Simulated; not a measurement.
# AlAs− (quartet): correlated methods under varied settings

What do other methods and options give for AlAs− (quartet) at this geometry, and how long do they take?

The runs use an electronic-structure code, Gaussian basis; the settings change from run to run.

39 further runs of the same task are left out: 7 for a known fault of the program, 23 that didn't finish, 9 set aside as unsound or not needed.

### 1 The system

The geometry is a PBE0/def2-TZVPD stationary point (not a proven minimum). No spin-orbit coupling is included. The filled d shell of As may be among the frozen orbitals whatever the setting's name suggests; the logs give the count.

2 atoms, charge -1, spin multiplicity 4.

Atoms are counted from 1 here; the program's logs count them from 0.

Bond lengths: Al1–As2 2.421 Å.

Coordinates:

```
Al    0.0000    0.0000    0.0000
As    0.0000    0.0000    2.4210
```

### 2 CCSDT(Q)/B/6-31G

in.yaml reads:

```yaml
crystal:
  periodic: [false, false, false]
  atoms:
    - {symbol: Al, position_ang: [0.000000, 0.000000, 0.000000]}
    - {symbol: As, position_ang: [0.000000, 0.000000, 2.421000]}
basis:
  gaussian: {orbitals: 6-31G, fitting: {mean_field: def2-universal-jkfit}}
total_charge: -1
magnetization: {spin_polarized: true, initial_magnetization: 3}
hamiltonian: {xc: {name: r2SCAN}}
correlation: {method: ccsdt_q_b, electrons: outside_noble_gas}
scf: {lower_state_search: light}
```

On the command line:

```console
$ dft run in.yaml --threads 1 --pin off --events-out ev --progress --plain --max-ram 2393MiB
```

What it wrote, shortened:

```text
Functional definition: r2SCAN
  name "r2SCAN"
  cite "Furness, Kaplan, Ning, Perdew & Sun, J. Phys. Chem. Lett. 11, 8208 (2020) doi:10.1021/acs.jpclett.0c02405"
  cite "Furness, Kaplan, Ning, Perdew & Sun, J. Phys. Chem. Lett. 11, 9248 (2020) doi:10.1021/acs.jpclett.0c03077"
  parent r2scan
[...]
394 factors; integrals over basis functions are off by at most 2.6e-3 eV
[...]
mean field -67425.21680590 eV, -2477.8310151636 hartree, gradient 4.3e-6 eV, S^2 3.754813; 17 other end points of the search recorded, 0 dependent functions left out
19 core orbitals not correlated: weight in the atoms' cores, before any rotation towards them, 0.999 or more for the frozen orbitals, at most 0.000 for the correlated occupied ones
reference -67367.37825041 eV, -2475.7054874537 hartree; 6, 3 occupied and 17, 20 virtual orbitals, 394 factors
second order -1.74262817 eV of doubles, -0.13214966 eV of singles
cycle   1  -2.04314313 eV  change   -1.7e-1 eV  update   8.8e-2
[...]
cycle  27  -2.58525554 eV  change    1.8e-7 eV  update   5.9e-7
perturbative correction -0.03407698 eV, -0.0012523060 hartree
WARN: these amplitudes may be one of several solutions (largest doubles amplitude 0.88, level shift 0.00 eV)
Total energy: -67369.99758293 eV, -2475.8017461483 hartree
```

It took 49 s on 1 thread of AMD EPYC, shared host.

From the report: ⟨S²⟩ of the determinant 3.755 (pure quartet: 3.75); correlation -2.6193 eV; T1 0.024; largest double amplitude 0.88. The orbitals are Kohn-Sham ones, so correlation energy and T1 don't compare with those on Hartree-Fock orbitals. The report flags that the cluster equations may have other roots.

### 3 CASCI(7,6)/STO-3G

in.yaml reads:

```yaml
crystal:
  periodic: [false, false, false]
  atoms:
    - {symbol: Al, position_ang: [0.000000, 0.000000, 0.000000]}
    - {symbol: As, position_ang: [0.000000, 0.000000, 2.421000]}
basis:
  gaussian: {orbitals: STO-3G}
total_charge: -1
magnetization: {spin_polarized: false, initial_magnetization: 3}
hamiltonian: {pseudopotentials: {relativity: scalar}}
correlation: {active_space: {window: {electrons: 7, orbitals: 6}, fixed_orbitals: true}}
output: {forces: true}
```

Same command.

What it wrote, shortened:

```text
Functional definition: HF
  name "HF"
  cite "Fock, Z. Phys. 61, 126 (1930) doi:10.1007/BF01340294"
  parent pbe
[...]
264 factors; integrals over basis functions are off by at most 8.2e-6 eV
[...]
mean field -67140.76053560 eV, -2467.3774400414 hartree, gradient 1.3e-6 eV, S^2 3.750000; 12 other end points of the search recorded, 0 dependent functions left out
reference -67140.76053560 eV, -2467.3774400414 hartree; 25, 22 occupied and 2, 5 virtual orbitals, 264 factors
state -67141.27629564 eV, -2467.3963938730 hartree
[...]
Total energy: -67141.27629564 eV, -2467.3963938730 hartree
Relativity: scalar
Atom 0 at     0.000000     0.000000     0.000000 Å, force     0.000000     0.000000     0.382620 eV/Å
Atom 1 at     0.000000     0.000000     2.421000 Å, force    -0.000000    -0.000000    -0.382620 eV/Å
Dipole moment:    -0.000000     0.000000    -0.097978 e Å
```

Run time: 3.7 s. Hardware: 1 thread of AMD EPYC, shared host.

From the report: 22 determinants; active occupations 1.96, 1.49, 1.48, 1.02, 0.53, 0.52.

### 4 CCSDT(Q) on UHF/cc-pVDZ

in.yaml reads:

```yaml
crystal:
  periodic: [false, false, false]
  atoms:
    - {symbol: Al, position_ang: [0.000000, 0.000000, 0.000000]}
    - {symbol: As, position_ang: [0.000000, 0.000000, 2.421000]}
basis:
  gaussian: {orbitals: cc-pVDZ}
total_charge: -1
magnetization: {spin_polarized: true, initial_magnetization: 3}
correlation: {method: ccsdt_q, electrons: outside_noble_gas}
```

The command is unchanged.

What it wrote, shortened:

```text
Functional definition: HF
  name "HF"
  cite "Fock, Z. Phys. 61, 126 (1930) doi:10.1007/BF01340294"
  parent pbe
[...]
849 factors; integrals over basis functions are off by at most 1.4e-7 eV
[...]
mean field -67376.82587934 eV, -2476.0526814130 hartree, gradient 5.4e-6 eV, S^2 4.014489; 28 other end points of the search recorded, 0 dependent functions left out
determinant -67376.82587934 eV, -2476.0526814130 hartree, with singles and doubles -67380.62508560 eV, -2476.1922996678 hartree
determinant -67376.76834087 eV, -2476.0505669131 hartree, with singles and doubles -67380.57499755 eV, -2476.1904589657 hartree
determinant -67376.76427386 eV, -2476.0504174533 hartree, with singles and doubles -67380.77891404 eV, -2476.1979527585 hartree
determinant -67376.76405784 eV, -2476.0504095148 hartree, with singles and doubles -67380.77625327 eV, -2476.1978549770 hartree
[...]
determinant -67376.76427386 eV, -2476.0504174533 hartree, with singles and doubles -67380.78244764 eV, -2476.1980826159 hartree
determinant -67376.76405784 eV, -2476.0504095148 hartree, with singles and doubles -67380.78159517 eV, -2476.1980512884 hartree
determinant -67376.41149848 eV, -2476.0374531971 hartree, with singles and doubles -67380.42541112 eV, -2476.1849617660 hartree
19 core orbitals not correlated: weight in the atoms' cores, before any rotation towards them, 1.000 or more for the frozen orbitals, at most 0.000 for the correlated occupied ones
reference -67376.76427386 eV, -2476.0504174533 hartree; 6, 3 occupied and 20, 23 virtual orbitals, 849 factors
second order -3.29339476 eV of doubles, -0.00000000 eV of singles
cycle   1  -3.75022686 eV  change   -4.6e-1 eV  update   9.6e-2
[...]
cycle  29  -4.37404104 eV  change   -8.1e-7 eV  update   4.2e-7
perturbative correction -0.08284787 eV, -0.0030446032 hartree
WARN: these amplitudes may be one of several solutions (largest doubles amplitude 0.64, level shift 0.00 eV)
Total energy: -67381.22116277 eV, -2476.2142050997 hartree
```

Wall time 1.8 min (1 thread of AMD EPYC, shared host).

From the report: ⟨S²⟩ of the determinant 3.791 (pure quartet: 3.75); correlation -4.4569 eV; T1 0.043; largest double amplitude 0.64. The report flags that the cluster equations may have other roots.

### 5 The runs in one table

 † marks a result that the program doubts.

```
                                  level         correlated  functions  energy (eV)     time
CCSDT(Q)/B/6-31G (on r2SCAN orbitals) †  outside noble gas         42  -67369.9976     49 s
     CASCI(7,6)/STO-3G (relativity set)                            27  -67141.2763    3.7 s
              CCSDT(Q) on UHF/cc-pVDZ †  outside noble gas         45  -67381.2212  1.8 min
```

### 6 What came out

| quantity | value |
| --- | --- |
| runs | 3 |
| quickest | CASCI(7,6)/STO-3G (relativity set), 3.7 s |
| slowest | CCSDT(Q) on UHF/cc-pVDZ †, 1.8 min |

Total energies in different bases, with other cores or another treatment of relativity can't be set against each other. CCSDT(Q) on UHF/cc-pVDZ † took 29 times as long as CASCI(7,6)/STO-3G (relativity set); the jobs differ in more than the method.
